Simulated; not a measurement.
Crystal: HfTaCN.

```
Ta Hf N C
1.0
     1.59696    0.92200    5.23866
    -1.59696    0.92200    5.23866
     0.00000   -1.84401    5.23866
Ta Hf N C
1 1 1 1
Cartesian
  0.0000 0.0000 3.9865
  0.0000 0.0000 11.7411
  0.0000 0.0000 7.8853
  0.0000 0.0000 15.6771
```

The cell comes from a database or a generator and needn't be the stable form of this composition.

* Program: an electronic-structure code
* Task: single point
* Functional: PBEsol
* Potentials or basis: all-electron LAPW, scalar-relativistic
* Cutoff: 335 eV (chosen from the basis error)
* Basis error allowed: 0.001 eV/atom
* k mesh: 10 × 10 × 10
* Occupations: fermi-dirac, width 0.05 eV
* Spin: no spin polarisation

On this cell: pressure -8.1 GPa; largest force 0.152 eV/Å; band gap on the k mesh none (metal or under the smearing width).

The same run follows on a disturbed copy (atoms moved at random, drawn with an rms of 0.05 Å):

```
Ta Hf N C
1.0
     1.59696    0.92200    5.23866
    -1.59696    0.92200    5.23866
     0.00000   -1.84401    5.23866
Ta Hf N C
1 1 1 1
Direct
  0.24753 0.26063 0.24985
  0.75414 0.74387 0.74482
  0.49578 0.48989 0.51518
  0.98362 0.01026 0.99764
```

Problem. What does the disturbed cell give?

Solution. The energy (extrapolated to zero smearing) moves by +8.1 meV/atom; pressure -8.0 GPa; largest force 0.688 eV/Å; band gap on the k mesh none (metal or under the smearing width).

Forces in eV/Å, atoms in the order of the input:
```
Ta  -0.116 -0.244  0.031
Hf  -0.409 -0.231 -0.249
N   -0.154  0.427  0.315
C    0.679  0.048 -0.097
```

Stress tensor (GPa, compression positive):
```
-7.92 -0.34 -0.68
-0.34 -8.33  0.12
-0.68  0.12 -7.82
```

Time and hardware: of two timed runs behind this (PBEsol single point; inputs of 4 atoms), the shorter needed 2.7 min of wall time and the longer 12 min, on 2 threads of Arm Neoverse V1. Launch command: `dft run input.yaml --threads 2 --pin off --max-ram 8192MiB --backend cpu --events-out ev --progress --plain --runs-dir out`. The hosts were shared with other jobs. The program was a development build.
